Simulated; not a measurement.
# SrCoSe: a trial structure relaxed, part 2 of 2

The task: take a trial cell of SrCoSe to zero force and stress.

DFT PBE, scalar-relativistic, plane waves, PAW. The steps go on from the part before.

### Step 4. Relaxation on the finer mesh

The end of the coarse run is made exact in the group found at a tolerance of 0.06 Å and reduced to its primitive cell.

Contents of input.yaml:

```yaml
crystal:
  lattice:
    - [4.3356686048, 0.0, 0.0]
    - [0.0, 4.3356686048, 0.0]
    - [0.0, 0.0, 4.443506532]
  atoms:
    - { symbol: Sr, position: [0.0, 0.0, 0.0] }
    - { symbol: Co, position: [0.5, 0.5, 0.5], spin: 1.58 }
    - { symbol: Se, position: [0.5, 0.5, 0.0] }
basis:
  ecutwfc: 420
kpoints:
  mp_grid: { grid: [10, 10, 10] }
hamiltonian:
  xc: pbe
scf:
  occupations: { method: gaussian, width: 0.1 }
output:
  forces: true
  stress: true
  eigenvalues: true
  populations: true
magnetization:
  spin_polarized: true
relax:
  adjacent_minimum: "off"
  f_tol: 0.01
  max_steps: 80
  cell: { stress_tol: 0.05 }
```

Command:

```bash
dft run input.yaml --threads 1 --pin off --max-ram 2560MiB --backend cpu --events-out ev --progress --plain --runs-dir out
```

The log of the run:

```text
Warning: RAYON_NUM_THREADS=1 ignored (pool sized by the plan → 1); use --threads N
Engine: dft, x86_64-unknown-linux-gnu
Pseudopotentials: kind: paw
Pseudopotential: Sr, paw, valence charge 10, recommended cutoff 420 eV (normal), Sr.paw
Pseudopotential: Co, paw, valence charge 17, recommended cutoff 420 eV (normal), Co.paw
Pseudopotential: Se, paw, valence charge 16, recommended cutoff 420 eV (normal), Se.paw
Functional definition: PBE
  parameter kappa = 0.804
  parameter beta = 0.06672455060314922
  exchange = pbe_x(kappa = kappa, mu = beta*pi^2/3)
  correlation = pbe_c(beta = beta)
Crystal: 3 atoms, lattice volume = 83.529 Å³
Basis set: ecut = 420 eV, 1639 PW (Γ), exchange–correlation on 60×60×60 points (8 copies of the dense FFT grid, shifted against one another)
Bands: 27, of which v1, the nominal top of the filled ones, is band 22 counted from 1 (21 counted from 0)
Symmetry: 16 space group operations
Space group: P4/mmm (ITA 123), of the structure as read, at distance tolerance 4.4e-5 Å
Magnetic group: BNS 123.339 (UNI 999), of the structure as read, at distance tolerance 4.4e-5 Å
k-points: 126 of 1000
Non-local potential: Sr, projectors of the file, l = 0: 3, l = 1: 2, l = 2: 2
Non-local potential: Co, projectors of the file, l = 0: 3, l = 1: 2, l = 2: 3, l = 3: 1
Non-local potential: Se, projectors of the file, l = 0: 2, l = 1: 2, l = 2: 3, l = 3: 1
PAW form: soft (Blöchl's): semilocal exchange-correlation on the pseudo side does not see the compensation charge
PAW one-centre angular grid: Sr, 110 points (default); XC on 64 Gauss nodes
PAW one-centre angular grid: Co, 590 points (default); XC on 64 Gauss nodes
PAW one-centre angular grid: Se, 590 points (default); XC on 64 Gauss nodes
Initial density: superposition of atomic densities (chi_scale 0.1, normalization cell, long waves kept (reshape's long-wave potential 0.00 eV rms))
Starting moments: Σ|m| = 1.58 μB on 1 of 3 sites
Initial wavefunctions: pseudopotential atomic-orbital guess
Functional: x = pbe(κ = 0.804, μ = 0.2195149727645171), c = pbe(β = 0.06672455060314922)
SCF iter   1: F=—  HF=-14140.112572 eV  |F-HF|=—  |Δ(HF+E_count)|=         —  Δρ=4.43e-2 (↑4.43e-2 ↓3.68e-2)  dr2=6.26e0  dr2_m=7.10e-2  M=1.391 μB ∫|m|=1.804 μB  β_m=0.30  ethr=3.10e-3  ⟨swp⟩=7.1  Hψ=33672  notcnv=0
Mixer restart at iter 1: flushing history
preconditioner: auto → Kerker (q_TF=auto, 2.442 Å⁻¹)  [metal: Δε(μ)=0.006 eV  Ē_g=5.699 eV  σ=0.100 eV  W_gap=0.03  n_scr=18 (ndim 8)  ℏωp=16.8 eV  f_vac=0.000  D(μ)=3.80/eV (n_scr^D=28)]
spin=Collinear: Kerker preconditioning applied to the charge; magnetization (m = ρ↑ − ρ↓) channel mixes plain (no charge-response kernel on spin).
SCF iter   2: F=—  HF=-14140.783705 eV  |F-HF|=—  |Δ(HF+E_count)|=   6.71e-1  Δρ=2.15e-2 (↑2.09e-2 ↓2.15e-2)  dr2=2.32e0  dr2_m=3.36e-2  M=1.348 μB ∫|m|=1.845 μB  β_m=0.44  ethr=3.10e-3  ⟨swp⟩=2.5  Hψ=12093  notcnv=0  defer=176
SCF iter   3: F=—  HF=-14140.747750 eV  |F-HF|=—  |Δ(HF+E_count)|=   3.60e-2  Δρ=1.65e-2 (↑1.33e-2 ↓1.65e-2)  dr2=9.36e-1  dr2_m=6.82e-3  M=1.217 μB ∫|m|=1.843 μB  β_m=0.45  ethr=3.10e-3  ⟨swp⟩=2.9  Hψ=12352  notcnv=0  defer=179
SCF iter   4: F=—  HF=-14140.869124 eV  |F-HF|=—  |Δ(HF+E_count)|=   1.21e-1  Δρ=6.66e-3 (↑6.66e-3 ↓5.88e-3)  dr2=8.44e-2  dr2_m=1.12e-2  M=1.137 μB ∫|m|=1.849 μB  β_m=0.69  ethr=2.18e-3  ⟨swp⟩=2.9  Hψ=10412  notcnv=0  defer=179
SCF iter   5: F=—  HF=-14140.860536 eV  |F-HF|=—  |Δ(HF+E_count)|=         —  Δρ=3.42e-3 (↑3.42e-3 ↓1.89e-3)  dr2=1.51e-2  dr2_m=2.18e-3  M=1.104 μB ∫|m|=1.825 μB  β_m=0.69  ethr=1.96e-4  ⟨swp⟩=2.2  Hψ=11856  notcnv=0  defer=172
Mixer restart at iter 5: flushing history
SCF iter   6: F=—  HF=-14140.861809 eV  |F-HF|=—  |Δ(HF+E_count)|=   1.27e-3  Δρ=1.39e-3 (↑1.39e-3 ↓1.30e-3)  dr2=4.84e-3  dr2_m=7.97e-5  M=1.107 μB ∫|m|=1.838 μB  β_m=0.84  ethr=3.52e-5  ⟨swp⟩=2.1  Hψ=10467  notcnv=0  defer=172
SCF iter   7: F=—  HF=-14140.864195 eV  |F-HF|=—  |Δ(HF+E_count)|=   2.39e-3  Δρ=8.63e-4 (↑8.63e-4 ↓6.56e-4)  dr2=9.89e-4  dr2_m=2.83e-4  M=1.112 μB ∫|m|=1.855 μB  β_m=0.82  ethr=1.13e-5  ⟨swp⟩=2.0  Hψ=12359  notcnv=0  defer=181
SCF iter   8: F=—  HF=-14140.864043 eV  |F-HF|=—  |Δ(HF+E_count)|=   1.52e-4  Δρ=8.18e-4 (↑2.06e-4 ↓8.18e-4)  dr2=5.91e-4  dr2_m=1.13e-4  M=1.112 μB ∫|m|=1.863 μB  β_m=0.91  ethr=2.30e-6  ⟨swp⟩=2.0  Hψ=11247  notcnv=0  defer=181
SCF iter   9: F=—  HF=-14140.864590 eV  |F-HF|=—  |Δ(HF+E_count)|=   5.46e-4  Δρ=1.28e-3 (↑1.22e-3 ↓1.28e-3)  dr2=3.17e-3  dr2_m=2.54e-6  M=1.110 μB ∫|m|=1.864 μB  β_m=0.61  ethr=1.37e-6  ⟨swp⟩=2.0  Hψ=12424  notcnv=0  defer=182  recentre
SCF iter  10: F=—  HF=-14140.864144 eV  |F-HF|=—  |Δ(HF+E_count)|=   4.46e-4  Δρ=1.33e-4 (↑1.33e-4 ↓7.55e-5)  dr2=5.79e-5  dr2_m=2.27e-6  M=1.111 μB ∫|m|=1.868 μB  β_m=0.80  ethr=1.37e-6  ⟨swp⟩=2.0  Hψ=12363  notcnv=0  defer=182
SCF iter  11: F=—  HF=-14140.864127 eV  |F-HF|=—  |Δ(HF+E_count)|=   1.70e-5  Δρ=4.48e-5 (↑3.31e-5 ↓4.48e-5)  dr2=5.63e-6  dr2_m=5.84e-7  M=1.111 μB ∫|m|=1.871 μB  β_m=0.82  ethr=1.35e-7  ⟨swp⟩=2.0  Hψ=9067  notcnv=0  defer=182
SCF iter  12: F=—  HF=-14140.864129 eV  |F-HF|=—  |Δ(HF+E_count)|=   1.78e-6  Δρ=3.42e-5 (↑1.84e-5 ↓3.42e-5)  dr2=2.32e-6  dr2_m=7.17e-8  M=1.110 μB ∫|m|=1.872 μB  β_m=0.91  ethr=1.31e-8  ⟨swp⟩=2.0  Hψ=9292  notcnv=0  defer=182
SCF iter  13: F=—  HF=-14140.864129 eV  |F-HF|=—  |Δ(HF+E_count)|=   1.04e-7  Δρ=7.07e-6 (↑7.07e-6 ↓5.55e-6)  dr2=1.64e-7  dr2_m=1.26e-8  M=1.110 μB ∫|m|=1.872 μB  β_m=0.96  ethr=5.40e-9  ⟨swp⟩=2.0  Hψ=8439  notcnv=0  defer=182
SCF iter  14: F=—  HF=-14140.864129 eV  |F-HF|=—  |Δ(HF+E_count)|=   4.68e-8  Δρ=1.05e-5 (↑4.00e-6 ↓1.05e-5)  dr2=1.23e-7  dr2_m=9.42e-9  M=1.110 μB ∫|m|=1.872 μB  β_m=0.98  ethr=3.83e-10  ⟨swp⟩=2.0  Hψ=9736  notcnv=0  defer=182
SCF iter  15: F=—  HF=-14140.864129 eV  |F-HF|=—  |Δ(HF+E_count)|=   2.02e-8  Δρ=3.35e-6 (↑1.02e-6 ↓3.35e-6)  dr2=1.02e-8  dr2_m=1.31e-9  M=1.110 μB ∫|m|=1.872 μB  β_m=0.99  ethr=2.85e-10  ⟨swp⟩=2.0  Hψ=8074  notcnv=0  defer=182
SCF iter  16: F=-14140.864129 eV  HF=-14140.864129 eV  |F-HF|=4.51e-9  |Δ(HF+E_count)|=   2.43e-9  Δρ=2.32e-6 (↑6.79e-7 ↓2.32e-6)  dr2=5.49e-9  dr2_m=5.75e-10  M=1.110 μB ∫|m|=1.872 μB  ethr=2.36e-11  ⟨swp⟩=6.7  Hψ=25450  notcnv=0
the search or the solves at the SCF's close seem to have found levels that the self-consistency loop had missed (the run counts 1). By its estimate they hold under 1e-12 electrons; where the run keeps them, the occupations were computed again with them
SCF 1 converged in 16 iterations: F = -14140.864129 eV  dr2 = 5.49e-9
relax step   1: F+E_penalty+E_count = -14140.86412870 eV  Δ(F+E_penalty+E_count) = +0.000e0 eV  max|allowed force component| = 1.126e-27 eV/Å  Δτ_max = 0.0000 Å  P = -0.113 GPa  Ω = 83.529 Å³  (16 SCF iters, dr2 threshold 1.00e-7 eV, accepted)
[... 16 lines left out ...]
relax step   2: F+E_penalty+E_count = -14140.86500307 eV  Δ(F+E_penalty+E_count) = -8.744e-4 eV  max|allowed force component| = 5.259e-31 eV/Å  Δτ_max = 0.0000 Å  P = -0.149 GPa  Ω = 83.731 Å³  energy of the carried Pulay correction = -3.479e-5 eV  (8 SCF iters, dr2 threshold 3.00e-7 eV, accepted)
[... 14 lines left out ...]
relax step   3: F+E_penalty+E_count = -14140.86527087 eV  Δ(F+E_penalty+E_count) = -2.678e-4 eV  max|allowed force component| = 1.709e-29 eV/Å  Δτ_max = 0.0000 Å  P = +0.006 GPa  Ω = 83.530 Å³  energy of the carried Pulay correction = -2.719e-6 eV  (8 SCF iters, dr2 threshold 3.00e-7 eV, accepted)
[... 15 lines left out ...]
relax step   4: F+E_penalty+E_count = -14140.86527067 eV  Δ(F+E_penalty+E_count) = +2.047e-7 eV  max|allowed force component| = 5.588e-31 eV/Å  Δτ_max = 0.0000 Å  P = +0.006 GPa  Ω = 83.530 Å³  stress off target by 1.78e-2 GPa  SCF on the basis re-selected at this cell (its energy is not comparable with the rows above)  (9 SCF iters)
basis re-selected at this cell: Δ(F+E_penalty+E_count) = +2.047e-7 eV, ΔP = +0.000 GPa vs the last step (what re-selecting the basis moved, of the pressure what is left beyond the Pulay correction that the steps carried, after the strain that the cell walked since its last selection, with what the two solves' SCF thresholds leave and, on support functions, any second-order correction that the steps lacked; it is no measure of the basis error at this ecutwfc). This SCF's stress stands 1.78e-2 GPa from its target on what of the cell is left free (relax.cell.stress_tol is 5.00e-2 GPa) and its largest allowed force component is 5.59e-31 eV/Å (relax.f_tol is 1.00e-2 eV/Å): within both
SCF converged after 9 iterations
Magnetization: 1.0958 μB (22.0479 up, 20.9521 down)
Absolute magnetization: 1.8547 μB (∫|ρ↑−ρ↓|, with the PAW one-centre terms)
Spin contamination: 0.1751 ħ² per cell (⟨S²⟩ above its minimum at these occupations)
Per-site moments (μB) at R_I (Å): [(-0.03702746414082223, 1.2674949135974451), (1.3491413775097654, 0.9123478008916319), (0.026675534813604865, 0.9123478008916319)]
Free energy (F): -14140.865271 eV
Harris-Foulkes:  -14140.865271 eV  (|F-HF|=3.64e-12)
Internal energy: -14140.853240 eV  (E = F + TS)
E sigma→0 (E₀):  -14140.859255 eV
Entropy (-TS):   -0.012031 eV (-4.010 meV/atom)
Fermi energy:    8.390534 eV
--- Per-component energies (eV) ---
  E_band       = -906.100236
  E_kinetic    = 816.853809
  E_local      = -8164.774786  (includes V_loc(G=0)·N_el)
  E_nonlocal   = 71.483655
  E_hartree    = 3577.945393
  E_xc         = -434.363721
  E_vxc        = -462.493984  (∫ρ·V_xc dr)
  E_paw        = -6128.526487  (= ΣΔE_a)
  E_vpaw       = -323.059414  (= ΣTr[D̂ρ^β])
  E_aug_tail   = -0.000508  (compensation charges beyond the density's cutoff)
  E_ewald      = -3879.470595
  E_smearing   = -0.012031  (= −TS)
  E_closure    = -0.000000  (closes the sum)
  Σ components = -14140.865271   (vs F -14140.865271, Δ=0.00e0)
--- Forces (eV/Å), atoms counted from 1 ---
  atom   1  Sr    -0.00000000    -0.00000000     0.00000000
  atom   2  Co     0.00000000     0.00000000     0.00000000
  atom   3  Se     0.00000000     0.00000000     0.00000000
  max |Σ_I F_I| component: 1.97e-31 eV/Å
--- Stress (GPa, compression-positive) ---
        0.000308       0.000000       0.000000
        0.000000       0.000308      -0.000000
        0.000000      -0.000000       0.017773
  P = ⅓ Tr σ = 0.0061 GPa (0.061 kbar)
--- Band table (eV; the first three rows and the last of 252) ---
  k-point 0 ↑: bands = ["-86.9000", "-50.4256", "-50.1336", "-50.1336", "-40.0308", "-40.0118", "-40.0064", "-40.0031", "-40.0031", "-27.6169", "-9.6206", "-9.6138", "-9.6138", "-5.9788", "4.4334", "5.3058", "5.3058", "5.6268", "6.2738", "6.2738", "6.3019", "7.1095", "7.9419", "9.3345", "11.5056", "11.6690", "12.7865"]
[... 3 lines left out ...]
--- Relaxed structure (3 steps of the walk, 3 accepted, 1 SCFs on fresh bases) ---
  F+E_penalty+E_count = -14140.86527067 eV   max|allowed force component| = 5.588e-31 eV/Å   (the final SCF, on the basis selected at the relaxed cell)
  cell:  # Å, volume = 83.5297 Å³
    - [4.345475144359809, 0.0, 1.599811153487764e-33]
    - [0.0, 4.345475144359809, -1.8556578182508783e-34]
    - [1.6640737640412463e-33, -1.9018122435432327e-34, 4.423504489171549]
  atoms:
    - { symbol: Sr, position: [-1.6122196726506893e-34, -6.073128704824953e-37, 1.6472184286297693e-83] }
    - { symbol: Co, position: [0.5, 0.5, 0.5] }
    - { symbol: Se, position: [0.5, 0.5, -2.1382117680737565e-50] }
--- Löwdin populations: 3 sites ---
  site symbol       q [e]    m [muB]
     0     Sr      8.5244    -0.0695
     1     Co     16.8836     1.3396
     2     Se     16.8786     0.0975
  spilling = 0.016589 (of n_electrons = 43.000000)
```

It took 1.8 min on 1 thread of Intel Xeon Platinum 8488C (Sapphire Rapids), shared host; peak memory 0.81 GiB.

Step by step:

| step | E - E(step 1) (eV/cell) | largest force component (eV/Å) | pressure (GPa) | volume (Å³) |
| --- | --- | --- | --- | --- |
| 1 | 0.0000 | 0.0000 | -0.11 | 83.53 |
| 2 | -0.0009 | 0.0000 | -0.15 | 83.73 |
| 3 | -0.0011 | 0.0000 | 0.01 | 83.53 |
| 4 | -0.0011 | 0.0000 | 0.01 | 83.53 |

Step 1 is the start. Step 4 repeats the geometry before it on a plane-wave basis chosen anew for that cell, so its energy need not be comparable with the rows above.

|  | before | after | change |
| --- | --- | --- | --- |
| a (Å) | 4.336 | 4.345 | +0.2 % |
| b (Å) | 4.336 | 4.345 | +0.2 % |
| c (Å) | 4.444 | 4.424 | -0.5 % |
| volume (Å³/atom) | 27.84 | 27.84 | 0.0 % |
| shortest distance (Å) | 2.222 | 2.212 | -0.5 % |
| space group (0.01 Å) | P4/mmm | P4/mmm | same |

The run keeps the 16 symmetry operations of the start, so it could not have lowered the symmetry.

Site by site:

| atom | moment in the atom's sphere (μB) | Löwdin electrons |
| --- | --- | --- |
| Sr1 | -0.04 | 8.52 |
| Co2 | 1.35 | 16.88 |
| Se3 | 0.03 | 16.88 |

The Löwdin counts miss 0.71 of the 43 electrons, which the atomic orbitals do not span, so they are no charges.

### Step 5. What came out

What follows sums up all 2 parts. Changes of volume or cell count from the first structure of part 1.

```
                              quantity                                                                      value
symmetry at the end (tolerance 0.05 Å)                                               space group P4/mmm (No. 123)
                     conventional cell  a = 4.345 Å, b = 4.345 Å, c = 4.424 Å, α = 90.00°, β = 90.00°, γ = 90.00°
                                volume                                                              27.84 Å³/atom
              energy over the elements                                                              -0.47 eV/atom
                       gap on the mesh                                                               none (metal)
                          total moment                                                               1.10 μB/cell
```

In words: The symmetry goes from space group Pmmm (No. 47) to space group P4/mmm (No. 123), and the volume per atom grows by 29.6 % from the first guess. A negative formation energy is needed for stability but isn't enough; other structures and compounds were not set against it here. No finished test with a distortion of lower symmetry is shown, so the end may be a saddle point. With one magnetic atom in the cell only ferromagnetic order fits, and no U was applied, so an antiferromagnetic state was not tested. Without a U such compounds often come out metallic though many are antiferromagnetic insulators. Other magnetic orders were not searched.
